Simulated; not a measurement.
# La (Lanthanum) (101): surface energy and levels

The task, for La (Lanthanum): cut the (101) surface, relax it and get its surface energy and levels.

Computed with an electronic-structure code (DFT PBE, scalar-relativistic, plane waves, PAW, unless a step's input says otherwise).

1 further run of the same task is left out (set aside as unsound or not needed).

## Step 1: The system as given

It takes space group P6_3/mmc (No. 194, hexagonal). The conventional cell has a = 3.771 Å, b = 3.771 Å, c = 6.110 Å, α = 90.00°, β = 90.00°, γ = 120.00°. Around La (site symmetry -6m2) lie 12 La at 3.75 to 3.77 Å.

As a file:

```xyz
2
Lattice="3.7713 0.0000 0.0000 -1.8856 3.2660 0.0000 0.0000 0.0000 6.1099" Properties=species:S:1:pos:R:3 pbc="T T T"
La    0.0000    2.1774    1.5275
La    1.8856    1.0887    4.5824
```

This cell was relaxed beforehand with the same method: volume 37.63 Å³/atom, gap on the mesh none (metal).

## Step 2: The bulk in the cell of the plane

input.yaml

```yaml
crystal:
  lattice:
    - [3.7712917996, 0.0, 0.0]
    - [-1.8856458998, 6.9280244179, 0.0]
    - [1.8856458998, 1.5396858808, 2.8803383077]
  atoms:
    - { symbol: La, position: [0.0833333333, 0.75, 0.5833333333] }
    - { symbol: La, position: [0.9166666667, 0.25, 0.4166666667] }
basis:
  ecutwfc: 420
kpoints:
  mp_grid: { grid: [10, 5, 12] }
hamiltonian:
  xc: pbe
scf:
  occupations: { method: gaussian, width: 0.1 }
output:
  forces: true
  stress: true
  eigenvalues: true
```

Started as:

```
$ dft run input.yaml --threads 1 --pin off --max-ram 2560MiB --backend cpu --events-out ev --progress --plain --runs-dir out
```

Standard output (excerpt; [...] marks lines left out):

```text
[...]
SCF converged after 6 iterations
Free energy (F): -12500.142268 eV
[...]
E sigma→0 (E₀):  -12500.131923 eV
Entropy (-TS):   -0.020689 eV (-10.344 meV/atom)
Fermi energy:    10.851387 eV
[...]
--- Forces (eV/Å), atoms counted from 1 ---
  atom   1  La     0.00485401    -0.00346702    -0.00303584
  atom   2  La    -0.00485401     0.00346702     0.00303584
[...]
--- Stress (GPa, compression-positive) ---
       -0.045510       0.002462       0.014782
        0.002462      -0.076611       0.096810
        0.014782       0.096810       0.082602
  P = ⅓ Tr σ = -0.0132 GPa (-0.132 kbar)
--- Band table (eV; the first three rows and the last of 302) ---
  k-point 0: bands = ["-22.0141", "-21.8227", "-6.3375", "-5.1901", "-5.1876", "-5.0126", "-5.0100", "-4.9827", "7.6496", "9.1169", "11.9089", "12.1699", "12.1703", "12.2998", "12.3771"]
[...]
```


The bulk reference has the slab's in-plane cell, mesh and smearing. Its energy with the smearing taken to zero: -6250.0660 eV/atom.

## Step 3: The (101) slab

Miller indices refer to the conventional cell of the relaxed bulk, P6_3/mmc (No. 194): a = 3.771 Å, b = 3.771 Å, c = 6.110 Å, α = 90.00°, β = 90.00°, γ = 120.00°.

The slab is a (101) slab, 12.0 Å thick as cut, with 15 Å of vacuum; its outer planes are La (top) and La (bottom).

The slab as cut. Layers, bottom to top:

| plane | atoms per cell | height over the lowest (Å) |
| --- | --- | --- |
| 1 | La | 0.00 |
| 2 | La | 0.48 |
| 3 | La | 2.88 |
| 4 | La | 3.36 |
| 5 | La | 5.76 |
| 6 | La | 6.24 |
| 7 | La | 8.64 |
| 8 | La | 9.12 |
| 9 | La | 11.52 |
| 10 | La | 12.00 |

## Step 4: Single point on the unrelaxed (101) slab

A dipole layer in the vacuum cancels the field that periodic copies would set up if the slab's two faces differ.

input.yaml

```yaml
crystal:
  lattice:
    - [3.7712917996, 0.0, 0.0]
    - [-1.8856458998, 6.9280244179, 0.0]
    - [0.0, 0.0, 27.0014096152]
  atoms:
    - { symbol: La, position: [0.7824201773, 0.5648403546, 0.2777632763] }
    - { symbol: La, position: [0.0509401982, 0.1018803963, 0.2955422142] }
    - { symbol: La, position: [0.3935403025, 0.7870806049, 0.3844369037] }
    - { symbol: La, position: [0.6620603233, 0.3241206466, 0.4022158416] }
    - { symbol: La, position: [0.0046604276, 0.0093208552, 0.4911105311] }
    - { symbol: La, position: [0.2731804485, 0.5463608969, 0.5088894689] }
    - { symbol: La, position: [0.6157805528, 0.2315611055, 0.5977841584] }
    - { symbol: La, position: [0.8843005736, 0.7686011473, 0.6155630963] }
    - { symbol: La, position: [0.2269006779, 0.4538013558, 0.7044577858] }
    - { symbol: La, position: [0.4954206988, 0.9908413976, 0.7222367237] }
basis:
  ecutwfc: 420
kpoints:
  mp_grid: { grid: [10, 5, 1] }
hamiltonian:
  xc: pbe
scf:
  occupations: { method: gaussian, width: 0.1 }
output:
  forces: true
  stress: true
  eigenvalues: true
  write_density: true
  write_potential: true
  elf: true
  volumetric_format: npy
efield:
  axis: 3
  dipole_correction: true
```

Started as:

```
$ dft run input.yaml --threads 1 --pin off --max-ram 2560MiB --backend cpu --events-out ev --progress --plain --runs-dir out
```

Standard output:

```text
Warning: crystal.symmetry: narrowed to the stabiliser of the k-point mesh — unitary ops 2 → 1; excluded 1 operation that carries a point of the 10×5×1 mesh (shift [0, 0, 0]) off the mesh (the run samples exactly the mesh kpoints.mp_grid names, as under crystal.symmetry.detect: false, and its converged state has the mesh's symmetry, not the crystal's; ε∞, the Born charges and the force constants of a linear response (`dielectric:` by the response, `phonons.method: dfpt`) are averaged over those of the crystal's operations that the state keeps within a tolerance, where `mesh_tensors`, `unaveraged_element` or `gamma_mean_max_change_ev_ang2` stands beside them; a row that `dielectric.field_direction` solves alone is averaged likewise, with nothing beside; a Γ-centred mesh of equal divisions is mapped onto itself by every operation and keeps the whole group, as does a half-shifted one under kpoints.further_shifts: images)
Warning: RAYON_NUM_THREADS=1 ignored (pool sized by the plan → 1); use --threads N
Engine: dft, aarch64-unknown-linux-gnu
Pseudopotentials: kind: paw
Pseudopotential: La, paw, valence charge 11, recommended cutoff 420 eV (normal), La.paw
Functional definition: PBE
  parameter kappa = 0.804
  parameter beta = 0.06672455060314922
  exchange = pbe_x(kappa = kappa, mu = beta*pi^2/3)
  correlation = pbe_c(beta = beta)
Crystal: 10 atoms, lattice volume = 705.482 Å³
Basis set: ecut = 420 eV, 13727 PW (Γ), exchange–correlation on 54×96×384 points (8 copies of the dense FFT grid, shifted against one another)
Bands: 66, of which v1, the nominal top of the filled ones, is band 55 counted from 1 (54 counted from 0)
Symmetry: 1 space group operations
k-points: 26 of 50 (time reversal used)
Non-local potential: La, projectors of the file, l = 0: 3, l = 1: 2, l = 2: 2, l = 3: 3
PAW form: soft (Blöchl's): semilocal exchange-correlation on the pseudo side does not see the compensation charge
PAW one-centre angular grid: La, 590 points (default); XC on 64 Gauss nodes
Initial density: superposition of atomic densities (neutral atoms: chi_scale 0, normalization atom), corrected by the library's trained network
Initial wavefunctions: pseudopotential atomic-orbital guess
Functional: x = pbe(κ = 0.804, μ = 0.2195149727645171), c = pbe(β = 0.06672455060314922)
SCF iter   1: F=—  HF=-62498.385053 eV  |F-HF|=—  |Δ(HF+E_count)|=         —  Δρ=4.61e-3  dr2=5.08e0  ethr=1.77e-3  p=0.000 e·Å  D=5.29e-13 V/Å  ΔV_dip=-0.00 eV  dr2_dipole=1.79e-6  V_vac-E_F(+/−)=2.82/2.82 eV  ⟨swp⟩=8.5  Hψ=10068  notcnv=0
efield: sawtooth ramp at fractional position 0.9500 (placed from the atoms, in the widest stretch of the axis that holds none; the zero of the levels goes with the place), width 0.1000; the density the first Hamiltonian is built on has a dipole p = 0.000 e·Å; the dipole correction subtracts the counter field D = 5.29e-13 V/Å, which shifts the + side's vacuum level by -0.00 eV against the − side's; the planar-averaged density in the ramp window peaks in size at 5.5e-5 e/Å³
preconditioner: auto → LDOS  [metal: Δε(μ)=0.004 eV  Ē_g=1.364 eV  σ=0.100 eV  W_gap=0.02  n_scr=96 (ndim 8)  ℏωp=7.7 eV  f_vac=0.393  D(μ)=20.96/eV (n_scr^D=162)  β→1.0]
SCF iter   2: F=—  HF=-62498.300143 eV  |F-HF|=—  |Δ(HF+E_count)|=   8.49e-2  Δρ=1.31e-3  dr2=2.71e-2  ethr=1.77e-3  p=-0.000 e·Å  D=-1.13e-5 V/Å  ΔV_dip=0.00 eV  dr2_dipole=7.21e-6  V_vac-E_F(+/−)=2.92/2.92 eV  ⟨swp⟩=3.9  Hψ=2366  notcnv=0  defer=28
SCF iter   3: F=—  HF=-62498.307524 eV  |F-HF|=—  |Δ(HF+E_count)|=   7.38e-3  Δρ=8.82e-4  dr2=2.06e-2  ethr=2.46e-5  p=-0.000 e·Å  D=-2.61e-6 V/Å  ΔV_dip=0.00 eV  dr2_dipole=9.26e-7  V_vac-E_F(+/−)=2.91/2.91 eV  ⟨swp⟩=3.3  Hψ=3524  notcnv=0  defer=27
SCF iter   4: F=—  HF=-62498.304997 eV  |F-HF|=—  |Δ(HF+E_count)|=   2.53e-3  Δρ=2.01e-4  dr2=7.86e-4  ethr=1.87e-5  p=-0.000 e·Å  D=-1.83e-7 V/Å  ΔV_dip=0.00 eV  dr2_dipole=4.28e-7  V_vac-E_F(+/−)=2.92/2.92 eV  ⟨swp⟩=2.1  Hψ=2735  notcnv=0  defer=27
SCF iter   5: F=—  HF=-62498.305082 eV  |F-HF|=—  |Δ(HF+E_count)|=   8.53e-5  Δρ=8.79e-5  dr2=2.05e-4  ethr=7.15e-7  p=-0.000 e·Å  D=-1.01e-6 V/Å  ΔV_dip=0.00 eV  dr2_dipole=1.61e-8  V_vac-E_F(+/−)=2.91/2.91 eV  ⟨swp⟩=2.2  Hψ=3143  notcnv=0  defer=27
SCF iter   6: F=—  HF=-62498.305094 eV  |F-HF|=—  |Δ(HF+E_count)|=   1.20e-5  Δρ=3.69e-5  dr2=9.10e-5  ethr=1.86e-7  p=-0.000 e·Å  D=-1.81e-8 V/Å  ΔV_dip=0.00 eV  dr2_dipole=6.75e-9  V_vac-E_F(+/−)=2.91/2.91 eV  ⟨swp⟩=3.0  Hψ=3371  notcnv=0  defer=27
SCF iter   7: F=—  HF=-62498.305130 eV  |F-HF|=—  |Δ(HF+E_count)|=   3.56e-5  Δρ=1.47e-5  dr2=1.45e-5  ethr=8.28e-8  p=-0.000 e·Å  D=-7.53e-8 V/Å  ΔV_dip=0.00 eV  dr2_dipole=4.29e-11  V_vac-E_F(+/−)=2.90/2.90 eV  ⟨swp⟩=1.0  Hψ=1714  notcnv=0  defer=27
SCF iter   8: F=—  HF=-62498.305130 eV  |F-HF|=—  |Δ(HF+E_count)|=   3.55e-7  Δρ=4.03e-6  dr2=6.89e-7  ethr=1.32e-8  p=0.000 e·Å  D=1.35e-7 V/Å  ΔV_dip=-0.00 eV  dr2_dipole=1.30e-10  V_vac-E_F(+/−)=2.90/2.90 eV  ⟨swp⟩=1.7  Hψ=1714  notcnv=0  defer=27
SCF iter   9: F=—  HF=-62498.305130 eV  |F-HF|=—  |Δ(HF+E_count)|=   1.19e-7  Δρ=2.20e-6  dr2=3.45e-7  ethr=9.09e-11  p=-0.000 e·Å  D=-8.69e-8 V/Å  ΔV_dip=0.00 eV  dr2_dipole=1.75e-10  V_vac-E_F(+/−)=2.90/2.90 eV  ⟨swp⟩=33.9  Hψ=18597  notcnv=0
SCF iter  10: F=—  HF=-62498.305130 eV  |F-HF|=—  |Δ(HF+E_count)|=   4.83e-9  Δρ=1.03e-6  dr2=1.03e-7  ethr=3.14e-10  p=0.000 e·Å  D=8.55e-8 V/Å  ΔV_dip=-0.00 eV  dr2_dipole=2.41e-11  V_vac-E_F(+/−)=2.90/2.90 eV  ⟨swp⟩=2.3  Hψ=2208  notcnv=0
SCF iter  11: F=-62498.305130 eV  HF=-62498.305130 eV  |F-HF|=1.40e-8  |Δ(HF+E_count)|=   1.06e-8  Δρ=3.65e-7  dr2=1.50e-8  ethr=9.09e-11  p=0.000 e·Å  D=3.71e-9 V/Å  ΔV_dip=-0.00 eV  dr2_dipole=5.71e-12  V_vac-E_F(+/−)=2.90/2.90 eV  ⟨swp⟩=13.4  Hψ=12998  notcnv=0
WARN: efield: at this solve's end the planar-averaged density reaches 2.32e-5 e/Å³ inside the ramp window [0.9130, 0.0870] (bound 1e-5 e/Å³); the window's nearer edge stands 5.15 Å from this solve's nearest atom along the axis. Its work functions, free energy, forces, stress, dipole, levels and responses can be off, and this figure does not tell by how much. A short vacuum, a low `basis.ecutwfc` or `basis.ecutrho_ratio` and negative occupations (`scf.occupations.method`) can put density there. See the manual's quickstart, § The vacuum guard
SCF 1 converged in 11 iterations: F = -62498.305130 eV  dr2 = 1.50e-8
WARN: The output density's exchange-correlation potential varies sharply where the density is thin. Do not read a vacuum level from v_tot or v_xc, or from such a field of the output density. On a cell that repeats whose density bears no net charge and no dipole along the vacuum's axis use v_es (v_loc + v_h of the components); under efield.dipole_correction with no amplitude use v_es + v_field, which holds any external_charges[].barrier, or the levels of the report's work_function block, which leave it out; under a non-zero efield.amplitude the vacuum is tilted and has no level; on a cell that repeats and bears such a dipole with no correction it is tilted too, and efield.dipole_correction with no amplitude gives each side of its ramp a level where efield: is served; in a cell that repeats whose density bears a net charge (total_charge, or a fill off its count) it is curved and has none; of a slab under crystal.periodic whose density bears no net charge use v_es, which has a level on each side, short of where the two are joined; of another it falls or rises all the way out and has none; of a slab beside external_charges read slab_vacuum_level instead, which it has where they leave it neutral. The grid or the basis barely resolves most such structure, and the values can differ between equally converged runs; as a rule a tighter scf.convergence.dr2_threshold does not remove it. Where the density itself ripples (under the LDA too) a higher basis.ecutwfc lessens it. The files hold the spikes' plane waves up to the density's cutoff. Files: v_tot_of_output_density and the like, and their columns of v_z.tsv (output.write_potential); v_xc_of_output_density and the like, and their columns of v_comp_z.tsv (output.write_potential_components). Measured: with its Gaussian average of σ = 0.25 Å subtracted twice, the exchange-correlation potential is over 0.1 eV at 5989 of the grid points where the equally averaged density (valence and model cores) is under 1e-3 e/Å³, and 0.757 eV at the most among them, at an averaged density of 6.5e-7 e/Å³. The input density's (outcome.potential() and, of a run that writes arrays, v_tot and v_xc) is over 0.1 eV, so measured, at 4947 points of its own thin density, 0.970 eV at the most. See output.write_potential in the manual, Limitations
SCF converged after 11 iterations
Free energy (F): -62498.305130 eV
Harris-Foulkes:  -62498.305130 eV  (|F-HF|=1.40e-8)
Internal energy: -62498.196671 eV  (E = F + TS)
E sigma→0 (E₀):  -62498.250901 eV
Entropy (-TS):   -0.108459 eV (-10.846 meV/atom)
Fermi energy:    4.539948 eV
Dipole field:    D = 0.000002 V/Å  (p = 0.000007 e·Å, saw-weighted, corrected)
Work function:   Φ+ = 2.9013 eV   Φ− = 2.9015 eV
Levels:          The Fermi level and band energies are counted from a zero that moves with the ramp; work functions are not
Vacuum region:   at the solve's end the planar-averaged density reaches 2.32e-5 e/Å³ inside the ramp window [0.9130, 0.0870] (bound 1e-5 e/Å³)
--- Per-component energies (eV) ---
  E_band       = -1175.961798
  E_kinetic    = 1919.949793
  E_local      = -45523.496754  (includes V_loc(G=0)·N_el)
  E_nonlocal   = 946.621857
  E_hartree    = 21787.762738
  E_xc         = -1386.529745
  E_vxc        = -1466.490292  (∫ρ·V_xc dr)
  E_paw        = -54158.246696  (= ΣΔE_a)
  E_vpaw       = -628.092715  (= ΣTr[D̂ρ^β])
  E_aug_tail   = -0.000001  (compensation charges beyond the density's cutoff)
  E_efield     = 0.000000  (sawtooth field / dipole correction)
  E_vefield    = 0.000000  (∫n·V_field dr)
  E_ewald      = 13915.742137
  E_smearing   = -0.108459  (= −TS)
  E_closure    = -0.000000  (closes the sum)
  Σ components = -62498.305130   (vs F -62498.305130, Δ=0.00e0)
--- Forces (eV/Å), atoms counted from 1 ---
  atom   1  La     0.00048905    -0.06508005     0.25542932
  atom   2  La    -0.00148291     0.04726481     0.14704976
  atom   3  La    -0.00151525    -0.00880857    -0.23920184
  atom   4  La     0.00331908     0.02030751    -0.18424869
  atom   5  La    -0.00897320    -0.01912987    -0.04067293
  atom   6  La     0.00897329     0.01912950     0.04067099
  atom   7  La    -0.00331911    -0.02030358     0.18424986
  atom   8  La     0.00151510     0.00880414     0.23920780
  atom   9  La     0.00148315    -0.04725631    -0.14705518
  atom  10  La    -0.00048892     0.06507278    -0.25543164
  max |Σ_I F_I| component: 2.56e-6 eV/Å
--- Stress (GPa, compression-positive) ---
       -0.545909       0.000023       0.001530
        0.000023      -0.628835       0.049055
        0.001530       0.049055      -0.500523
  P = ⅓ Tr σ = -0.5584 GPa (-5.584 kbar)
--- Band table (eV; the first three rows and the last of 26) ---
  k-point 0: bands = ["-28.7004", "-28.7003", "-28.4937", "-28.4934", "-28.2809", "-28.1618", "-28.1355", "-28.1102", "-28.0589", "-28.0575", "-12.7574", "-12.7412", "-12.6418", "-12.6107", "-12.5636", "-12.5103", "-12.4840", "-12.2615", "-12.1800", "-12.0687", "-12.0001", "-12.0001", "-11.8651", "-11.8565", "-11.8174", "-11.8164", "-11.7667", "-11.7350", "-11.6934", "-11.6198", "-11.6133", "-11.5560", "-11.5518", "-11.5096", "-11.4764", "-11.4252", "-11.3964", "-11.3826", "-11.3329", "-11.3150", "1.5410", "2.0482", "2.6133", "2.9052", "2.9260", "2.9870", "3.0970", "3.4154", "3.4561", "3.7033", "4.1129", "4.1460", "4.3165", "4.3528", "4.6020", "4.7890", "4.9140", "4.9182", "4.9763", "5.0491", "5.2954", "5.3297", "5.4817", "5.5481", "5.5974", "5.6924"]
  k-point 1: bands = ["-28.6968", "-28.6968", "-28.4974", "-28.4972", "-28.2693", "-28.1599", "-28.1492", "-28.1061", "-28.0634", "-28.0579", "-12.7029", "-12.6845", "-12.6214", "-12.5826", "-12.5134", "-12.4851", "-12.3988", "-12.2619", "-12.2113", "-12.0808", "-12.0104", "-12.0099", "-11.9557", "-11.9105", "-11.8458", "-11.8096", "-11.8062", "-11.7399", "-11.6774", "-11.6436", "-11.5858", "-11.5412", "-11.5384", "-11.5253", "-11.4948", "-11.4578", "-11.4070", "-11.3860", "-11.3751", "-11.3425", "1.7637", "2.2466", "2.7764", "2.8613", "3.0305", "3.0885", "3.1981", "3.3317", "3.4255", "3.5720", "4.1944", "4.2286", "4.3791", "4.4256", "4.5251", "4.7237", "4.8691", "4.9130", "4.9422", "5.0715", "5.2488", "5.3799", "5.4644", "5.4930", "5.5770", "5.6034"]
  k-point 2: bands = ["-28.6907", "-28.6907", "-28.5037", "-28.5037", "-28.2376", "-28.1952", "-28.1379", "-28.1066", "-28.0679", "-28.0619", "-12.6313", "-12.6027", "-12.4992", "-12.4790", "-12.4295", "-12.4083", "-12.3392", "-12.2752", "-12.1755", "-12.1405", "-12.1176", "-12.0249", "-12.0240", "-12.0043", "-11.9373", "-11.8000", "-11.7923", "-11.7813", "-11.7303", "-11.7078", "-11.6228", "-11.5451", "-11.5403", "-11.5104", "-11.4859", "-11.4775", "-11.4362", "-11.4190", "-11.3910", "-11.3685", "2.3361", "2.7152", "2.9362", "2.9936", "3.0611", "3.1412", "3.1855", "3.3292", "3.4768", "3.5204", "3.7952", "4.1789", "4.3523", "4.5037", "4.5962", "4.6876", "4.7887", "4.8775", "4.9138", "5.1218", "5.1910", "5.3049", "5.3569", "5.4934", "5.5419", "5.5837"]
  k-point 25: bands = ["-28.6299", "-28.6299", "-28.4411", "-28.4411", "-28.1436", "-28.1128", "-28.0763", "-28.0759", "-28.0238", "-28.0231", "-12.7511", "-12.7455", "-12.6645", "-12.6569", "-12.5673", "-12.5419", "-12.4904", "-12.4463", "-12.4204", "-12.3683", "-12.3053", "-12.2951", "-12.1995", "-12.1737", "-12.0940", "-12.0513", "-11.9606", "-11.9502", "-11.9448", "-11.8506", "-11.8177", "-11.7697", "-11.7330", "-11.7248", "-11.6273", "-11.6066", "-11.5812", "-11.5621", "-11.5284", "-11.5104", "2.9319", "3.1376", "3.1857", "3.2221", "3.3416", "3.4856", "3.5322", "3.6118", "3.7879", "3.7929", "4.0126", "4.0884", "4.2157", "4.3060", "4.3904", "4.4633", "4.6111", "4.6418", "4.9279", "5.0513", "5.1600", "5.3156", "5.3684", "5.4827", "5.5102", "5.5814"]
```

Wall time 6.3 min (1 thread of Arm Neoverse V1, shared host); peak memory 1.2 GiB.

This gives work function 2.90 eV.

The maps below are laid out on this run's own conventional cell (a, b, c = 13.856, 3.771, 27.001 Å).

Density in a lattice plane of the grid's cell (edges 13.86 and 27.00 Å, at 0.000 of the third edge), which holds La.

Values in e/Å³, 12 rows by 6 columns:
```
0.00 0.00 0.00 0.00 0.00 0.00
0.00 0.00 0.00 0.00 0.00 0.00
0.07 0.13 0.05 1.50 0.05 0.04
0.08 0.24 0.11 0.15 0.11 0.14
0.10 0.09 0.07 0.10 1.31 0.54
1.39 0.15 1.17 0.09 0.07 0.09
0.08 0.10 0.40 0.10 1.56 0.08
0.33 0.09 0.11 0.10 0.11 0.13
0.14 0.07 0.05 0.04 0.08 0.74
0.00 0.00 0.00 0.00 0.00 0.00
0.00 0.00 0.00 0.00 0.00 0.00
0.00 0.00 0.00 0.00 0.00 0.00
```
Columns run along the first of these edges and rows up along the second, over one cell in 6 and 12 even steps from the bottom left corner. Atoms in the plane (fractional): La at (0.78, 0.28), La at (0.05, 0.30), La at (0.39, 0.38), La at (0.66, 0.40), La at (0.00, 0.49), La at (0.27, 0.51), La at (0.62, 0.60), La at (0.88, 0.62), La at (0.23, 0.70), La at (0.50, 0.72).

ELF in the same plane.

Values, 12 rows by 6 columns:
```
0.00 0.00 0.00 0.00 0.00 0.00
0.06 0.05 0.03 0.02 0.07 0.06
0.20 0.22 0.13 0.84 0.47 0.60
0.47 0.29 0.31 0.17 0.46 0.19
0.32 0.27 0.24 0.16 0.83 0.61
0.05 0.17 0.82 0.13 0.58 0.30
0.38 0.21 0.49 0.19 0.38 0.39
0.41 0.36 0.15 0.42 0.33 0.28
0.26 0.43 0.23 0.28 0.19 0.80
0.02 0.12 0.04 0.04 0.07 0.02
0.00 0.00 0.00 0.00 0.00 0.00
0.00 0.00 0.00 0.00 0.00 0.00
```
Columns run along the first of these edges and rows up along the second, over one cell in 6 and 12 even steps from the bottom left corner. Atoms in the plane (fractional): La at (0.78, 0.28), La at (0.05, 0.30), La at (0.39, 0.38), La at (0.66, 0.40), La at (0.00, 0.49), La at (0.27, 0.51), La at (0.62, 0.60), La at (0.88, 0.62), La at (0.23, 0.70), La at (0.50, 0.72).

Both are smooth fields of the valence electrons: close to the nuclei they are not physical.

Maxima of ELF outside the ion cores: 0.75 between the atoms, 2.6 Å from La; 0.66 outside the outer layer, 2.5 Å from La.

(Part 1 of 2 ends here.)
